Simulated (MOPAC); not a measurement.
**C7H16 (3-ethylpentane) at PM7-**

What is the adiabatic ionisation energy of C7H16 (3-ethylpentane) at PM7-? 

The calculation is run with MOPAC 23.2.5.

13 further runs of the same task are left out: 2 that didn't finish, 11 set aside as unsound or not needed.

**The experiment to reproduce.**

From CRC Handbook of Chemistry and Physics, for the gas at 298.15 K: heat of formation -45.3 kcal/mol.

The results are compared with them further down.

## Step 1: Starting point

C7H16 has 23 atoms, charge 0, and is taken as a singlet. As SMILES, `CCC(CC)CC`. All atoms were displaced at random from a relaxed shape. The run starts from this shape.

Some bond lengths: C1–C2 1.503 Å, C2–C3 1.511 Å, C3–C4 1.512 Å, C4–C5 1.553 Å, C3–C6 1.564 Å, C6–C7 1.510 Å, C1–H8 1.093 Å, C1–H9 1.110 Å, C1–H10 1.087 Å, C2–H11 1.104 Å, C2–H12 1.111 Å, C3–H13 1.090 Å, C4–H14 1.090 Å, C4–H15 1.138 Å, C5–H16 1.079 Å, C5–H17 1.072 Å. Some angles: C1–C2–C3 114.7°, C2–C3–C4 111.9°, C2–C3–C6 111.4°, C4–C3–C6 110.9°, C3–C4–C5 114.4°, C3–C6–C7 114.8°, C1–C2–H11 108.9°, C1–C2–H12 110.2°, C3–C2–H11 109.8°, C3–C2–H12 107.0°.

## Step 2: A geometry optimisation at PM7-

calc.mop

```
PM7- CYCLES=300 DISP BONDS SINGLET EF GNORM=0.01 GRADIENTS AUX(PRECISION=6) THREADS=1
PM7- optimise

C      1.264185    -1.583690    -1.568267
C      1.310598    -0.646791    -0.394186
C     -0.011781    -0.004197    -0.045367
C     -0.966842    -0.987374     0.594048
C     -2.451045    -0.529140     0.599761
C      0.186921     1.251770     0.865373
C      0.787312     2.449839     0.168671
H      2.243673    -2.025193    -1.771415
H      0.538585    -2.409141    -1.410049
H      0.935312    -1.059900    -2.462666
H      2.066791     0.133574    -0.588511
H      1.660381    -1.184695     0.512277
H     -0.476066     0.374022    -0.956383
H     -0.907671    -1.944770     0.077387
H     -0.627636    -1.191391     1.660508
H     -2.799554    -0.380668    -0.410231
H     -2.565469     0.378419     1.158769
H     -3.067305    -1.292271     1.076276
H     -0.768298     1.529352     1.307434
H      0.832447     0.921682     1.703757
H      0.929227     3.246609     0.849242
H      1.784087     2.222951    -0.277484
H      0.140092     2.762430    -0.652993
```

Command:

```bash
mopac calc.mop
```

calc.out:

```text
MOPAC v23.2.5
PM7- CALCULATION RESULTS
[...]
 *  GNORM      - EXIT WHEN GRADIENT NORM DROPS BELOW 0.010
[...]
           Empirical Formula: C7 H16  =    23 atoms
      MOLECULAR POINT GROUP   :   C3
[...]
 CYCLE:     1 TIME:   0.000 TIME LEFT:  2.00D  GRAD.:    90.547 HEAT: -36.60720
[...]
 CYCLE:   103 TIME:   0.008 TIME LEFT:  2.00D  GRAD.:     0.018 HEAT: -40.70720
[...]
     SCF FIELD WAS ACHIEVED
[...]
                              SUM =        -40.70720 KCAL/MOL = FINAL HEAT OF FORMATION
          TOTAL ENERGY            =      -1076.74499 EV
          ELECTRONIC ENERGY       =      -5697.09729 EV
          CORE-CORE REPULSION     =       4620.35229 EV
          COSMO AREA              =        166.98 SQUARE ANGSTROMS
          COSMO VOLUME            =        165.40 CUBIC ANGSTROMS
          GRADIENT NORM           =          0.01797          =       0.00375 PER ATOM
          IONIZATION POTENTIAL    =         10.889992 EV
          HOMO LUMO ENERGIES (EV) =        -10.890  4.081
          NO. OF FILLED LEVELS    =         22
          MOLECULAR WEIGHT        =        100.2034         POINT GROUP:  C3
[...]
              NET ATOMIC CHARGES AND DIPOLE CONTRIBUTIONS
  ATOM NO.   TYPE          CHARGE      No. of ELECS.   s-Pop       p-Pop
    1          C          -0.438715        4.4387     1.05216     3.38655
    2          C          -0.269554        4.2696     1.05970     3.20985
    3          C          -0.099627        4.0996     1.06690     3.03273
    4          C          -0.269593        4.2696     1.05969     3.20990
    5          C          -0.438683        4.4387     1.05216     3.38652
    6          C          -0.269543        4.2695     1.05971     3.20984
    7          C          -0.438703        4.4387     1.05216     3.38654
    8          H           0.139939        0.8601     0.86006
    9          H           0.142247        0.8578     0.85775
   10          H           0.141943        0.8581     0.85806
   11          H           0.137287        0.8627     0.86271
   12          H           0.134244        0.8658     0.86576
[...]
 DIPOLE           X         Y         Z       TOTAL
 POINT-CHG.    -0.009     0.006    -0.018     0.021
 HYBRID        -0.013     0.010    -0.027     0.032
 SUM           -0.022     0.016    -0.045     0.052
[...]
 * JOB ENDED NORMALLY *
[...]
```

It took 0.44 s on 1 thread of Arm Neoverse V1, shared host.

Step by step:

```tsv
step	energy from the first frame kept (eV)	largest force (eV/Å)
0	0.0000	1.5184
5	-0.1715	0.1528
10	-0.1741	0.1105
15	-0.1753	0.0407
20	-0.1763	0.0296
25	-0.1765	0.0119
30	-0.1768	0.0139
35	-0.1771	0.0106
40	-0.1773	0.0102
45	-0.1774	0.0064
50	-0.1775	0.0070
55	-0.1776	0.0156
60	-0.1777	0.0065
65	-0.1778	0.0064
70	-0.1778	0.0035
75	-0.1778	0.0016
80	-0.1778	0.0025
85	-0.1778	0.0065
90	-0.1778	0.0006
95	-0.1778	0.0049
100	-0.1778	0.0005
102	-0.1778	0.0003
```

After the run. Some bond lengths: C1–C2 1.529 Å, C2–C3 1.542 Å, C3–C4 1.542 Å, C4–C5 1.529 Å, C3–C6 1.542 Å, C6–C7 1.529 Å, C1–H8 1.096 Å, C1–H9 1.096 Å, C1–H10 1.096 Å, C2–H11 1.107 Å, C2–H12 1.105 Å, C3–H13 1.115 Å, C4–H14 1.107 Å, C4–H15 1.105 Å, C5–H16 1.096 Å, C5–H17 1.096 Å. Some angles: C1–C2–C3 111.9°, C2–C3–C4 110.1°, C2–C3–C6 110.1°, C4–C3–C6 110.1°, C3–C4–C5 111.9°, C3–C6–C7 111.9°, C1–C2–H11 109.3°, C1–C2–H12 110.2°, C3–C2–H11 109.7°, C3–C2–H12 110.0°.

## Step 3: The doublet cation: a geometry optimisation at PM7-

mol.mop

```
PM7- CHARGE=1 GNORM=0.05 CYCLES=300 DISP DOUBLET UHF AUX(PRECISION=6) THREADS=1
C7H16 charge 1

C      1.237880 +1    -1.557101 +1    -1.591439 +1
C      1.332451 +1    -0.664412 +1    -0.353740 +1
C     -0.013568 +1     0.014900 +1    -0.029859 +1
C     -0.969254 +1    -0.993714 +1     0.639028 +1
C     -2.425918 +1    -0.535042 +1     0.565745 +1
C      0.212932 +1     1.226146 +1     0.897393 +1
C      0.761774 +1     2.433124 +1     0.136047 +1
H      2.197936 +1    -2.039381 +1    -1.805517 +1
H      0.492880 +1    -2.350095 +1    -1.462703 +1
H      0.952332 +1    -0.980642 +1    -2.478440 +1
H      2.109194 +1     0.107233 +1    -0.518010 +1
H      1.677482 +1    -1.252785 +1     0.516066 +1
H     -0.474403 +1     0.371026 +1    -0.980458 +1
H     -0.871882 +1    -1.981193 +1     0.147975 +1
H     -0.671907 +1    -1.154882 +1     1.691370 +1
H     -2.756778 +1    -0.421795 +1    -0.472686 +1
H     -2.572031 +1     0.430253 +1     1.063068 +1
H     -3.092858 +1    -1.258004 +1     1.048117 +1
H     -0.740886 +1     1.504734 +1     1.385639 +1
H      0.897918 +1     0.949340 +1     1.719572 +1
H      0.926018 +1     3.282981 +1     0.807626 +1
H      1.718438 +1     2.206120 +1    -0.347404 +1
H      0.068630 +1     2.759633 +1    -0.647232 +1
```

Command:

```bash
mopac mol.mop
```

mol.out:

```text
MOPAC v23.2.5
PM7- CALCULATION RESULTS
[...]
 *  GNORM      - EXIT WHEN GRADIENT NORM DROPS BELOW 0.050
[...]
           Empirical Formula: C7 H16  =    23 atoms
      MOLECULAR POINT GROUP   :   C3
[...]
 CYCLE:     1 TIME:   0.016 TIME LEFT:  2.00D  GRAD.:   139.430 HEAT:  202.4787
[...]
 CYCLE:   105 TIME:   0.008 TIME LEFT:  2.00D  GRAD.:     0.049 HEAT:  179.4104
[...]
     SCF FIELD WAS ACHIEVED
[...]
                              SUM =        179.41044 KCAL/MOL = FINAL HEAT OF FORMATION
          TOTAL ENERGY            =      -1067.19979 EV
          ELECTRONIC ENERGY       =      -5599.66152 EV
          CORE-CORE REPULSION     =       4532.46173 EV
          COSMO AREA              =        170.41 SQUARE ANGSTROMS
          COSMO VOLUME            =        169.06 CUBIC ANGSTROMS
          GRADIENT NORM           =          0.04873          =       0.01016 PER ATOM
          IONIZATION POTENTIAL    =         14.645860 EV
          ALPHA SOMO LUMO (EV)    =        -14.646 -5.506
          BETA  SOMO LUMO (EV)    =        -16.244 -7.199
          NO. OF ALPHA ELECTRONS  =         22
          NO. OF BETA  ELECTRONS  =         21
          MOLECULAR WEIGHT        =        100.2034         POINT GROUP:  C1
[...]
              NET ATOMIC CHARGES AND DIPOLE CONTRIBUTIONS
  ATOM NO.   TYPE          CHARGE      No. of ELECS.   s-Pop       p-Pop
    1          C          -0.442321        4.4423     1.05137     3.39095
    2          C          -0.347345        4.3473     1.05995     3.28739
    3          C           0.164480        3.8355     1.17454     2.66098
    4          C          -0.065636        4.0656     1.16163     2.90401
    5          C          -0.504471        4.5045     1.05233     3.45214
    6          C          -0.352265        4.3523     1.06398     3.28828
    7          C          -0.415081        4.4151     1.05470     3.36039
    8          H           0.186236        0.8138     0.81376
    9          H           0.155976        0.8440     0.84402
   10          H           0.168200        0.8318     0.83180
   11          H           0.226566        0.7734     0.77343
   12          H           0.199803        0.8002     0.80020
[...]
 DIPOLE           X         Y         Z       TOTAL
 POINT-CHG.    -1.314    -0.797     0.731     1.702
 HYBRID        -0.104    -0.112     0.149     0.214
 SUM           -1.419    -0.908     0.881     1.901
[...]
                    (S**2)  =    0.753862
[...]
 * JOB ENDED NORMALLY *
[...]
```

Wall time 0.7 s (1 thread of Arm Neoverse V1, shared host).

Steps, from the record of the run:

```tsv
step	energy from the first frame kept (eV)	largest force (eV/Å)
0	0.0000	3.7853
5	-0.7624	0.9633
10	-0.9076	1.2464
15	-0.9821	0.2200
20	-0.9920	0.1074
25	-0.9963	0.0574
30	-0.9987	0.0270
35	-0.9993	0.0123
40	-0.9997	0.0142
45	-0.9999	0.0071
50	-1.0000	0.0117
55	-1.0001	0.0067
60	-1.0002	0.0125
65	-1.0003	0.0029
70	-1.0003	0.0030
75	-1.0003	0.0016
80	-1.0003	0.0020
85	-1.0003	0.0032
90	-1.0003	0.0022
95	-1.0003	0.0014
100	-1.0003	0.0043
104	-1.0003	0.0009
```

After the run. Some bond lengths: C1–C2 1.522 Å, C2–C3 1.469 Å, C4–C5 1.455 Å, C3–C6 1.480 Å, C6–C7 1.539 Å, C1–H8 1.105 Å, C1–H9 1.097 Å, C1–H10 1.099 Å, C2–H11 1.134 Å, C2–H12 1.118 Å, C3–H13 1.104 Å, C4–H14 1.091 Å, C4–H15 1.089 Å, C5–H16 1.105 Å, C5–H17 1.104 Å, C5–H18 1.126 Å. Some angles: C1–C2–C3 114.4°, C2–C3–C6 119.2°, C3–C6–C7 107.3°, C1–C2–H11 108.9°, C1–C2–H12 110.7°, C3–C2–H11 107.9°, C3–C2–H12 113.4°, C2–C1–H8 111.2°, C2–C1–H9 113.3°, C2–C1–H10 112.6°. A long bond or contact: C3–C4 2.085 Å.

## Step 4: Results

Level: PM7-.

| quantity | value |
| --- | --- |
| run 1, PM7-: total energy at the end | -39.56965 Eh |
| run 1, PM7-: dipole moment | 0.05 D |
| run 1, PM7-: HOMO energy | -10.89 eV |
| run 1, PM7-: LUMO energy | 4.08 eV |
| run 1, PM7-: HOMO–LUMO gap | 14.97 eV |
| run 1, PM7-: heat of formation | -40.7 kcal/mol |
| doublet cation: total energy at the end | -39.21887 Eh |
| doublet cation: HOMO energy (over α and β) | -14.65 eV |
| doublet cation: LUMO energy (over α and β) | -7.20 eV |
| doublet cation: heat of formation | 179.4 kcal/mol |
| doublet cation: ⟨S²⟩ | 0.754 |
| adiabatic ionisation energy (to the doublet cation, no zero-point term) | 9.545 eV |

**Reading.** The adiabatic ionisation energy (to the doublet cation, no zero-point term) is 9.55 eV (921 kJ/mol). The second species lost a bond as it relaxed, so this leads to another structure. The optimisation (run 1, PM7-) took 102 steps and changed the energy by -0.178 eV. The measured heat of formation at 298 K is -45.3 kcal/mol (CRC Handbook of Chemistry and Physics); the method is off by +4.6 kcal/mol. The optimisation (doublet cation) took 104 steps and changed the energy by -1.000 eV.
